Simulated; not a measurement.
# CdTe: the structure under pressure, part 2 of 3

Aim: for CdTe, follow the structure under pressure.

DFT PBE+D3(BJ), scalar-relativistic, plane waves, PAW. Earlier steps stand in the parts before.

## 3. Cell and atoms relaxed at 4 GPa

It takes the final geometry of step 2.

Contents of input.yaml:

```yaml
crystal:
  lattice:
    - [4.109927271, 0.0, 0.0]
    - [-2.0549636355, 3.5593014244, 0.0]
    - [0.0, 0.0, 10.2380001005]
  atoms:
    - { symbol: Cd, position: [0.0, 0.333338783, 0.6666666667] }
    - { symbol: Cd, position: [0.666661217, 0.666661217, 0.0] }
    - { symbol: Cd, position: [0.333338783, 0.0, 0.3333333333] }
    - { symbol: Te, position: [0.0, 0.3333378832, 0.1666666667] }
    - { symbol: Te, position: [0.6666621168, 0.6666621168, 0.5] }
    - { symbol: Te, position: [0.3333378832, 0.0, 0.8333333333] }
scf:
  occupations: { method: gaussian, width: 0.03 }
output:
  forces: true
  stress: true
  eigenvalues: true
hamiltonian:
  xc: pbe
  dispersion: d3bj
basis:
  ecutwfc: 450
kpoints:
  mp_grid: { grid: [8, 8, 4] }
relax:
  f_tol: 0.005
  max_steps: 60
  cell: { stress_tol: 0.03, p_target: 4 }
```

On the command line:

```
> dft run input.yaml --threads 5 --pin off --max-ram 15360MiB --backend cpu --events-out ev --progress --plain --runs-dir out
```

Output:

```text
Warning: the atoms were moved onto the symmetric positions of the space group found under crystal.symmetry.tolerance 1.0e-5 (fractional; no operation is sought that the atoms, as they stand in a round, miss by more than twice it, and no atom is moved by as much as it), and the run uses the moved positions. Before a round's move an operation carried an atom to 4.48e-5 Å from where it should land, the largest such distance. Atom 0 (counting from 0) moved farthest, by 2.24e-5 Å; the longest move in fractions of the cell, of whichever atom, is 0.77 of the tolerance, in 1 round. To run the atoms as typed, lower crystal.symmetry.tolerance until the operations that they miss are no longer found, or set crystal.symmetry.detect: false (a key that needs symmetry detection or time reversal refuses this as the deck is read). The positions used, in the order of the run's atom list: position: [0.0, 0.33333333333333337, 0.6666666666666666]; position: [0.6666666666666666, 0.6666666666666666, 0.0]; position: [0.33333333333333337, 0.0, 0.3333333333333333]; position: [0.0, 0.33333333333333337, 0.16666666666666663]; position: [0.6666666666666666, 0.6666666666666666, 0.5]; position: [0.33333333333333337, 0.0, 0.8333333333333334]; The lattice was moved too: crystal.lattice keeps the space group found at crystal.symmetry.tolerance 1.0e-5 only nearly: the operation that it misses by the most changes a squared length by the fraction 3.67e-12. The run uses the lattice that is a stretch of the typed one, with no rotation, onto the one that keeps every operation to a double's rounding (on a very oblique basis the stretch itself rounds by more); the deck's lattice vector that moved farthest moved by 4.36e-12 Å. To run the lattice as typed, set crystal.symmetry.detect: false, as for the atoms. crystal.lattice made exact, in Å and degrees: [[4.109927271004358, 0.0, 0.0], [-2.054963635502179, 3.5593014243962258, 0.0], [0.0, 0.0, 10.2380001005]]. Pasted over the deck's crystal.lattice, beside positions in fractional coordinates, it runs the same cell (given as lengths and angles, that cell in the form's own orientation, a rigid turn of the misfit's size from the one run here, for which a checkpoint.post_process_only pass over this run's state can be refused: where this run relaxes nothing, give such a pass this deck's own crystal.lattice, as typed; behind a relaxation, as crystal.lattice, the state's own cell, identity.cell in its checkpoint.json), and a matrix so pasted ends this notice, except on a very skew basis of the lattice, where the rounding of the pasted numbers themselves can read as a misfit: the cell is then moved again, and that move is told again. The lattice as run is in this notice's lattice.as_run_ang field (Run.prep()["deck_notices"] in Python, the deck_notice line of an events file, deck_notices of dft run --dry-run=json, or deck_notices in record.json in the deck's checkpoint.write directory).
Warning: RAYON_NUM_THREADS=5 ignored (pool sized by the plan → 5); use --threads N
Engine: dft, x86_64-unknown-linux-gnu
Pseudopotentials: kind: paw
Pseudopotential: Cd, paw, valence charge 20, recommended cutoff 420 eV (normal), Cd.paw
Pseudopotential: Te, paw, valence charge 16, recommended cutoff 420 eV (normal), Te.paw
Functional definition: PBE
  parameter kappa = 0.804
  parameter beta = 0.06672455060314922
  exchange = pbe_x(kappa = kappa, mu = beta*pi^2/3)
  correlation = pbe_c(beta = beta)
Crystal: 6 atoms, lattice volume = 149.766 Å³
Basis set: ecut = 450 eV, 3209 PW (Γ), exchange–correlation on 60×60×144 points (8 copies of the dense FFT grid, shifted against one another)
Bands: 65, of which v1, the nominal top of the filled ones, is band 54 counted from 1 (53 counted from 0)
Symmetry: 36 space group operations
Space group: R-3m (ITA 166), of the structure as read, at distance tolerance 5.3e-5 Å
k-points: 35 of 256
Non-local potential: Cd, projectors of the file, l = 0: 3, l = 1: 2, l = 2: 2, l = 3: 1
Non-local potential: Te, projectors of the file, l = 0: 2, l = 1: 2, l = 2: 2, l = 3: 2
PAW form: soft (Blöchl's): semilocal exchange-correlation on the pseudo side does not see the compensation charge
PAW one-centre angular grid: Cd, 590 points (default); XC on 64 Gauss nodes
PAW one-centre angular grid: Te, 590 points (default); XC on 64 Gauss nodes
Initial density: superposition of atomic densities (neutral atoms: chi_scale 0, normalization atom), corrected by the library's trained network
Initial wavefunctions: pseudopotential atomic-orbital guess
Functional: x = pbe(κ = 0.804, μ = 0.2195149727645171), c = pbe(β = 0.06672455060314922)
SCF iter   1: F=—  HF=-45707.293045 eV  |F-HF|=—  |Δ(HF+E_count)|=         —  Δρ=2.00e-3  dr2=1.16e-2  ethr=1.77e-3  ⟨swp⟩=6.4  Hψ=8320  notcnv=0  defer=19
preconditioner: auto → LDOS  [metal: Δε(μ)=0.034 eV  Ē_g=11.737 eV  σ=0.030 eV  W_gap=0.49  n_scr=50 (ndim 8)  ℏωp=22.3 eV  f_vac=0.015  D(μ)=2.88/eV (n_scr^D=12)  β→1.0]
SCF iter   2: F=—  HF=-45707.289055 eV  |F-HF|=—  |Δ(HF+E_count)|=   3.99e-3  Δρ=7.57e-4  dr2=5.37e-4  ethr=1.07e-5  ⟨swp⟩=2.3  Hψ=3819  notcnv=0  defer=151
SCF iter   3: F=—  HF=-45707.289120 eV  |F-HF|=—  |Δ(HF+E_count)|=   6.52e-5  Δρ=2.30e-4  dr2=9.43e-5  ethr=4.97e-7  ⟨swp⟩=2.0  Hψ=3665  notcnv=0  defer=151
SCF iter   4: F=—  HF=-45707.288999 eV  |F-HF|=—  |Δ(HF+E_count)|=   1.21e-4  Δρ=6.87e-5  dr2=9.13e-6  ethr=8.73e-8  ⟨swp⟩=2.0  Hψ=3590  notcnv=0  defer=151
SCF iter   5: F=—  HF=-45707.288997 eV  |F-HF|=—  |Δ(HF+E_count)|=   2.22e-6  Δρ=1.21e-5  dr2=2.27e-7  ethr=8.46e-9  ⟨swp⟩=2.0  Hψ=3046  notcnv=0  defer=151
SCF iter   6: F=-45707.288997 eV  HF=-45707.288997 eV  |F-HF|=5.01e-9  |Δ(HF+E_count)|=   6.86e-8  Δρ=3.17e-6  dr2=1.29e-8  ethr=9.26e-11  ⟨swp⟩=11.0  Hψ=10307  notcnv=0
SCF 1 converged in 6 iterations: F = -45707.288997 eV  dr2 = 1.29e-8
relax step   1: F+E_penalty+E_count = -45707.28899699 eV  Δ(F+E_penalty+E_count) = +0.000e0 eV  max|allowed force component| = 3.729e-26 eV/Å  Δτ_max = 0.0000 Å  P = +6.008 GPa  Ω = 149.766 Å³  (6 SCF iters, dr2 threshold 1.00e-7 eV, accepted)
Crystal: 6 atoms, lattice volume = 159.204 Å³
Basis set: ecut = 450 eV, 3487 PW (Γ), exchange–correlation on 60×60×144 points (8 copies of the dense FFT grid, shifted against one another)
Initial density: handed on by an earlier stage of this run
Initial wavefunctions: those handed on with the density
iter 1 solved again at ethr=1.13e-6 eV; its pass at ethr=3.10e-3 eV (dr2=1.22e-3 eV) is discarded
SCF iter   1: F=—  HF=-45707.503518 eV  |F-HF|=—  |Δ(HF+E_count)|=         —  Δρ=1.19e-3  dr2=1.72e-3  ethr=1.13e-6  ⟨swp⟩=3.0  Hψ=11680  notcnv=0
preconditioner: auto → LDOS  [metal: Δε(μ)=0.009 eV  Ē_g=11.433 eV  σ=0.030 eV  W_gap=0.17  n_scr=50 (ndim 8)  ℏωp=21.6 eV  f_vac=0.020  D(μ)=5.20/eV (n_scr^D=38)  β→1.0]
SCF iter   2: F=—  HF=-45707.503824 eV  |F-HF|=—  |Δ(HF+E_count)|=   3.06e-4  Δρ=6.26e-4  dr2=4.54e-4  ethr=1.13e-6  ⟨swp⟩=2.0  Hψ=4349  notcnv=0
SCF iter   3: F=—  HF=-45707.503634 eV  |F-HF|=—  |Δ(HF+E_count)|=   1.91e-4  Δρ=3.04e-4  dr2=8.99e-5  ethr=4.20e-7  ⟨swp⟩=2.0  Hψ=4164  notcnv=0
SCF iter   4: F=—  HF=-45707.503612 eV  |F-HF|=—  |Δ(HF+E_count)|=   2.19e-5  Δρ=8.58e-5  dr2=7.58e-6  ethr=8.32e-8  ⟨swp⟩=2.1  Hψ=3726  notcnv=0
SCF iter   5: F=-45707.503611 eV  HF=-45707.503611 eV  |F-HF|=2.72e-7  |Δ(HF+E_count)|=   7.80e-7  Δρ=2.24e-5  dr2=4.80e-7  ethr=5.56e-10  ⟨swp⟩=4.1  Hψ=10209  notcnv=0
SCF 2 converged in 5 iterations: F = -45707.503611 eV  dr2 = 4.80e-7
relax step   2: F+E_penalty+E_count = -45707.50361077 eV  Δ(F+E_penalty+E_count) = -2.146e-1 eV  max|allowed force component| = 1.217e-25 eV/Å  Δτ_max = 0.0000 Å  P = +1.610 GPa  Ω = 159.204 Å³  energy of the carried Pulay correction = -2.316e-3 eV  (5 SCF iters, dr2 threshold 6.00e-7 eV, rejected (line search))
Crystal: 6 atoms, lattice volume = 153.935 Å³
Basis set: ecut = 450 eV, 3305 PW (Γ), exchange–correlation on 60×60×144 points (8 copies of the dense FFT grid, shifted against one another)
iter 1 solved again at ethr=3.32e-7 eV; its pass at ethr=3.10e-3 eV (dr2=3.59e-4 eV) is discarded
SCF iter   1: F=—  HF=-45707.415916 eV  |F-HF|=—  |Δ(HF+E_count)|=         —  Δρ=6.18e-4  dr2=4.61e-4  ethr=3.32e-7  ⟨swp⟩=2.7  Hψ=11618  notcnv=0
preconditioner: auto → LDOS  [metal: Δε(μ)=0.016 eV  Ē_g=11.584 eV  σ=0.030 eV  W_gap=0.28  n_scr=50 (ndim 8)  ℏωp=22.0 eV  f_vac=0.012  D(μ)=3.84/eV (n_scr^D=24)  β→1.0]
SCF iter   2: F=—  HF=-45707.415970 eV  |F-HF|=—  |Δ(HF+E_count)|=   5.39e-5  Δρ=2.59e-4  dr2=8.35e-5  ethr=3.32e-7  ⟨swp⟩=2.5  Hψ=3895  notcnv=0
SCF iter   3: F=—  HF=-45707.415907 eV  |F-HF|=—  |Δ(HF+E_count)|=   6.32e-5  Δρ=1.33e-4  dr2=1.65e-5  ethr=7.74e-8  ⟨swp⟩=2.0  Hψ=4164  notcnv=0
SCF iter   4: F=—  HF=-45707.415916 eV  |F-HF|=—  |Δ(HF+E_count)|=   9.82e-6  Δρ=3.37e-5  dr2=1.14e-6  ethr=1.53e-8  ⟨swp⟩=2.0  Hψ=3739  notcnv=0
SCF iter   5: F=—  HF=-45707.415843 eV  |F-HF|=—  |Δ(HF+E_count)|=   7.37e-5  Δρ=9.69e-6  dr2=8.28e-8  ethr=1.06e-9  ⟨swp⟩=2.0  Hψ=3738  notcnv=0
SCF iter   6: F=—  HF=-45707.415843 eV  |F-HF|=—  |Δ(HF+E_count)|=   1.61e-8  Δρ=1.13e-6  dr2=1.06e-9  ethr=7.67e-11  ⟨swp⟩=2.0  Hψ=3880  notcnv=0
SCF iter   7: F=-45707.415843 eV  HF=-45707.415843 eV  |F-HF|=1.46e-11  |Δ(HF+E_count)|=  6.69e-10  Δρ=1.49e-7  dr2=1.81e-11  ethr=1.00e-12  ⟨swp⟩=5.1  Hψ=11605  notcnv=0
the search or the solves at the SCF's close seem to have found levels that the self-consistency loop had missed (the run counts 2). By its estimate they hold under 1e-12 electrons; where the run keeps them, the occupations were computed again with them
SCF 3 converged in 7 iterations: F = -45707.415843 eV  dr2 = 1.81e-11
relax step   3: F+E_penalty+E_count = -45707.41584270 eV  Δ(F+E_penalty+E_count) = -1.268e-1 eV  max|allowed force component| = 3.067e-28 eV/Å  Δτ_max = 0.0000 Å  P = +3.877 GPa  Ω = 153.935 Å³  energy of the carried Pulay correction = -1.049e-3 eV  (7 SCF iters, accepted)
Crystal: 6 atoms, lattice volume = 153.689 Å³
iter 1 solved again at ethr=1.91e-9 eV; its pass at ethr=3.10e-3 eV (dr2=2.06e-6 eV) is discarded
SCF iter   1: F=—  HF=-45707.409905 eV  |F-HF|=—  |Δ(HF+E_count)|=         —  Δρ=3.10e-5  dr2=1.09e-6  ethr=1.91e-9  ⟨swp⟩=3.0  Hψ=9630  notcnv=0
preconditioner: auto → LDOS  [metal: Δε(μ)=0.016 eV  Ē_g=11.592 eV  σ=0.030 eV  W_gap=0.28  n_scr=50 (ndim 8)  ℏωp=22.0 eV  f_vac=0.014  D(μ)=3.91/eV (n_scr^D=36)  β→1.0]
SCF iter   2: F=—  HF=-45707.409861 eV  |F-HF|=—  |Δ(HF+E_count)|=   4.45e-5  Δρ=1.32e-5  dr2=2.11e-7  ethr=1.01e-9  ⟨swp⟩=2.5  Hψ=3756  notcnv=0
SCF iter   3: F=—  HF=-45707.409861 eV  |F-HF|=—  |Δ(HF+E_count)|=   3.94e-8  Δρ=6.85e-6  dr2=4.38e-8  ethr=1.96e-10  ⟨swp⟩=2.0  Hψ=4164  notcnv=0
SCF iter   4: F=-45707.409861 eV  HF=-45707.409861 eV  |F-HF|=2.63e-9  |Δ(HF+E_count)|=   1.28e-8  Δρ=2.14e-6  dr2=4.41e-9  ethr=3.62e-11  ⟨swp⟩=5.2  Hψ=7501  notcnv=0
SCF 4 converged in 4 iterations: F = -45707.409861 eV  dr2 = 4.41e-9
relax step   4: F+E_penalty+E_count = -45707.40986051 eV  Δ(F+E_penalty+E_count) = +5.982e-3 eV  max|allowed force component| = 3.993e-27 eV/Å  Δτ_max = 0.0000 Å  P = +3.994 GPa  Ω = 153.689 Å³  energy of the carried Pulay correction = -9.881e-4 eV  (4 SCF iters, dr2 threshold 3.90e-8 eV, accepted)
Initial wavefunctions: pseudopotential atomic-orbital guess (no wavefunctions were taken with the density)
iter 1 solved again at ethr=4.05e-8 eV; its pass at ethr=3.10e-3 eV (dr2=4.37e-5 eV) is discarded
SCF iter   1: F=—  HF=-45707.410577 eV  |F-HF|=—  |Δ(HF+E_count)|=         —  Δρ=1.60e-4  dr2=1.30e-6  ethr=4.05e-8  ⟨swp⟩=4.0  Hψ=15048  notcnv=0
preconditioner: auto → LDOS  [metal: Δε(μ)=0.016 eV  Ē_g=11.592 eV  σ=0.030 eV  W_gap=0.28  n_scr=50 (ndim 8)  ℏωp=22.0 eV  f_vac=0.014  D(μ)=3.92/eV (n_scr^D=36)  β→1.0]
SCF iter   2: F=—  HF=-45707.410914 eV  |F-HF|=—  |Δ(HF+E_count)|=   3.36e-4  Δρ=2.26e-5  dr2=4.41e-7  ethr=1.21e-9  ⟨swp⟩=2.0  Hψ=4162  notcnv=0
SCF iter   3: F=—  HF=-45707.410913 eV  |F-HF|=—  |Δ(HF+E_count)|=   3.73e-7  Δρ=8.13e-6  dr2=5.22e-8  ethr=4.08e-10  ⟨swp⟩=2.0  Hψ=4161  notcnv=0
SCF iter   4: F=—  HF=-45707.410913 eV  |F-HF|=—  |Δ(HF+E_count)|=   1.70e-7  Δρ=1.59e-6  dr2=2.21e-9  ethr=4.83e-11  ⟨swp⟩=2.0  Hψ=3780  notcnv=0
SCF iter   5: F=-45707.410913 eV  HF=-45707.410913 eV  |F-HF|=1.02e-10  |Δ(HF+E_count)|=   7.73e-9  Δρ=1.77e-7  dr2=2.08e-11  ethr=1.00e-12  ⟨swp⟩=5.7  Hψ=12006  notcnv=0
SCF 5 converged in 5 iterations: F = -45707.410913 eV  dr2 = 2.08e-11
relax step   5: F+E_penalty+E_count = -45707.41091337 eV  Δ(F+E_penalty+E_count) = -1.053e-3 eV  max|allowed force component| = 2.735e-29 eV/Å  Δτ_max = 0.0000 Å  P = +3.998 GPa  Ω = 153.689 Å³  stress off target by 2.43e-3 GPa  SCF on the basis re-selected at this cell (its energy is not comparable with the rows above)  (5 SCF iters)
basis re-selected at this cell: Δ(F+E_penalty+E_count) = -1.053e-3 eV, ΔP = +0.004 GPa vs the last step (what re-selecting the basis moved, of the pressure what is left beyond the Pulay correction that the steps carried, after the strain that the cell walked since its last selection, with what the two solves' SCF thresholds leave and, on support functions, any second-order correction that the steps lacked; it is no measure of the basis error at this ecutwfc). This SCF's stress stands 2.43e-3 GPa from its target on what of the cell is left free (relax.cell.stress_tol is 3.00e-2 GPa) and its largest allowed force component is 2.73e-29 eV/Å (relax.f_tol is 5.00e-3 eV/Å): within both
SCF converged after 5 iterations
Free energy (F): -45707.410913 eV
Harris-Foulkes:  -45707.410913 eV  (|F-HF|=1.02e-10)
Internal energy: -45707.409150 eV  (E = F + TS)
E sigma→0 (E₀):  -45707.410032 eV
Entropy (-TS):   -0.001763 eV (-0.294 meV/atom)
Fermi energy:    11.842845 eV
--- Per-component energies (eV) ---
  E_band       = -1940.151330
  E_kinetic    = 2063.037679
  E_local      = -13008.445823  (includes V_loc(G=0)·N_el)
  E_nonlocal   = -830.215468
  E_hartree    = 6789.524024
  E_xc         = -906.636805
  E_vxc        = -982.309846  (∫ρ·V_xc dr)
  E_paw        = -26237.349983  (= ΣΔE_a)
  E_vpaw       = -2761.266275  (= ΣTr[D̂ρ^β])
  E_aug_tail   = -0.000046  (compensation charges beyond the density's cutoff)
  E_ewald      = -13574.491227
  E_disp       = -2.831502  (pairwise vdW)
  E_smearing   = -0.001763  (= −TS)
  E_closure    = 0.000000  (closes the sum)
  Σ components = -45707.410913   (vs F -45707.410913, Δ=0.00e0)
--- Forces (eV/Å), atoms counted from 1 ---
  atom   1  Cd    -0.00000000     0.00000000     0.00000000
  atom   2  Cd    -0.00000000    -0.00000000    -0.00000000
  atom   3  Cd    -0.00000000     0.00000000     0.00000000
  atom   4  Te     0.00000000     0.00000000     0.00000000
  atom   5  Te     0.00000000     0.00000000    -0.00000000
  atom   6  Te     0.00000000     0.00000000    -0.00000000
  max |Σ_I F_I| component: 4.28e-29 eV/Å
--- Stress (GPa, compression-positive) ---
        3.998172      -0.000000       0.000000
       -0.000000       3.998172      -0.000000
        0.000000      -0.000000       3.997566
  P = ⅓ Tr σ = 3.9980 GPa (39.980 kbar)
--- Band table (eV; the first three rows and the last of 35) ---
  k-point 0: bands = ["-90.6685", "-90.6685", "-90.6685", "-51.7317", "-51.7317", "-51.7314", "-51.7314", "-51.7314", "-51.7314", "-51.7313", "-51.7313", "-51.7313", "-24.5558", "-24.5558", "-24.5558", "-24.5558", "-24.5558", "-24.5558", "-24.5464", "-24.5464", "-24.5447", "-24.5447", "-24.5447", "-24.5447", "-24.5405", "-24.5398", "-24.5398", "-0.4370", "0.4491", "0.4491", "3.1593", "3.1593", "3.1593", "3.1593", "3.2819", "3.2819", "3.3119", "3.3119", "3.3523", "3.3614", "3.3614", "3.4403", "3.4403", "3.4403", "3.4403", "7.0067", "7.0067", "11.1806", "11.3225", "11.3225", "11.7309", "11.7309", "11.7309", "11.7309", "12.7393", "14.8643", "14.8643", "16.5373", "16.5373", "16.5373", "16.5373", "17.3653", "17.3653", "18.9221", "19.1359"]
  k-point 1: bands = ["-90.6685", "-90.6685", "-90.6685", "-51.7318", "-51.7316", "-51.7314", "-51.7314", "-51.7314", "-51.7314", "-51.7314", "-51.7313", "-51.7313", "-24.5558", "-24.5558", "-24.5558", "-24.5558", "-24.5558", "-24.5558", "-24.5463", "-24.5463", "-24.5452", "-24.5452", "-24.5442", "-24.5442", "-24.5405", "-24.5401", "-24.5397", "-0.3723", "0.1054", "0.7548", "3.1225", "3.1225", "3.2103", "3.2103", "3.2392", "3.2991", "3.2991", "3.3159", "3.3487", "3.3671", "3.3671", "3.4126", "3.4126", "3.4608", "3.4608", "6.3292", "7.9910", "10.3879", "11.3535", "11.3535", "11.5767", "11.5767", "11.8616", "11.8616", "13.4704", "14.7047", "14.9009", "16.0524", "16.0524", "17.2632", "17.2632", "17.3228", "17.3995", "18.2830", "18.9536"]
  k-point 2: bands = ["-90.6685", "-90.6685", "-90.6685", "-51.7318", "-51.7315", "-51.7315", "-51.7314", "-51.7314", "-51.7313", "-51.7313", "-51.7313", "-51.7313", "-24.5558", "-24.5558", "-24.5558", "-24.5558", "-24.5558", "-24.5558", "-24.5458", "-24.5458", "-24.5458", "-24.5458", "-24.5441", "-24.5441", "-24.5403", "-24.5403", "-24.5396", "-0.1842", "-0.1842", "0.8840", "3.1091", "3.1091", "3.2159", "3.2619", "3.2619", "3.2619", "3.2619", "3.3372", "3.3372", "3.3856", "3.3856", "3.3856", "3.3856", "3.4683", "3.4683", "6.0834", "9.1616", "9.1616", "11.4424", "11.4424", "11.4424", "11.4424", "11.9145", "11.9145", "14.4281", "14.4281", "14.6350", "15.8798", "15.8798", "17.3003", "17.6424", "17.6424", "18.1424", "18.1424", "18.1424"]
  k-point 34: bands = ["-90.6685", "-90.6685", "-90.6685", "-51.7317", "-51.7317", "-51.7317", "-51.7316", "-51.7316", "-51.7315", "-51.7315", "-51.7315", "-51.7315", "-24.5553", "-24.5553", "-24.5547", "-24.5545", "-24.5542", "-24.5542", "-24.5459", "-24.5459", "-24.5459", "-24.5450", "-24.5447", "-24.5447", "-24.5385", "-24.5384", "-24.5384", "0.7760", "0.7760", "0.8524", "3.1496", "3.2031", "3.2031", "3.3022", "3.3328", "3.3328", "3.3523", "3.3865", "3.3865", "3.4832", "3.5064", "3.5064", "3.6580", "3.9859", "3.9859", "6.6090", "7.2562", "7.2562", "8.6256", "8.6256", "9.2673", "9.2673", "9.5900", "10.4843", "14.1108", "14.1108", "14.4874", "15.6269", "16.6183", "16.6183", "18.1395", "18.1395", "18.1803", "19.5507", "19.7998"]
--- Relaxed structure (4 steps of the walk, 3 accepted, 1 SCFs on fresh bases) ---
  F+E_penalty+E_count = -45707.41091337 eV   max|allowed force component| = 2.735e-29 eV/Å   (the final SCF, on the basis selected at the relaxed cell)
  cell:  # Å, volume = 153.6888 Å³
    - [4.147146061559181, 3.8422187432308176e-33, 8.90983126142039e-18]
    - [-2.0735730307795905, 3.5915338425148344, -4.4549156307101916e-18]
    - [2.2194760961686918e-17, -2.6403108970748617e-33, 10.318415962172708]
  atoms:
    - { symbol: Cd, position: [2.4187698553148913e-17, 0.3333333333333334, 0.6666666666666666] }
    - { symbol: Cd, position: [0.6666666666666666, 0.6666666666666666, 9.62964972193618e-35] }
    - { symbol: Cd, position: [0.33333333333333337, 9.222812078343156e-38, 0.3333333333333333] }
    - { symbol: Te, position: [2.6863606350008912e-17, 0.3333333333333334, 0.16666666666666666] }
    - { symbol: Te, position: [0.6666666666666666, 0.6666666666666666, 0.5000000000000001] }
    - { symbol: Te, position: [0.33333333333333337, -3.106888949474657e-38, 0.8333333333333335] }
```

Run time: 28 s. Hardware: 5 threads of Intel Xeon Platinum 8259CL at 2.50GHz (Skylake/Cascade Lake), shared host; peak memory 0.83 GiB.

Step by step:

```csv
step,energy from step 1 (eV/cell),largest force component (eV/Å),pressure (GPa),volume (Å³)
1,0.0000,0.0000,6.01,149.77
2,-0.2146,0.0000,1.61,159.20
3,-0.1268,0.0000,3.88,153.93
4,-0.1209,0.0000,3.99,153.69
5,-0.1219,0.0000,4.00,153.69
```

Step 1 is the start. Step 5 repeats the geometry before it on a plane-wave basis chosen anew for that cell, so its energy need not be comparable with the rows above. Step 2 was tried and not accepted.

«Before» is this run's own start.

|  | before | after | change |
| --- | --- | --- | --- |
| a (Å) | 4.110 | 4.147 | +0.9 % |
| b (Å) | 4.110 | 4.147 | +0.9 % |
| c (Å) | 10.238 | 10.318 | +0.8 % |
| volume (Å³/atom) | 24.96 | 25.61 | +2.6 % |
| shortest distance (Å) | 2.923 | 2.948 | +0.9 % |
| space group (0.01 Å) | R-3m | R-3m | same |

Forces and stress were held to the start's 36 operations: a distortion of lower symmetry was not tested.

(Part 2 of 3 ends here.)
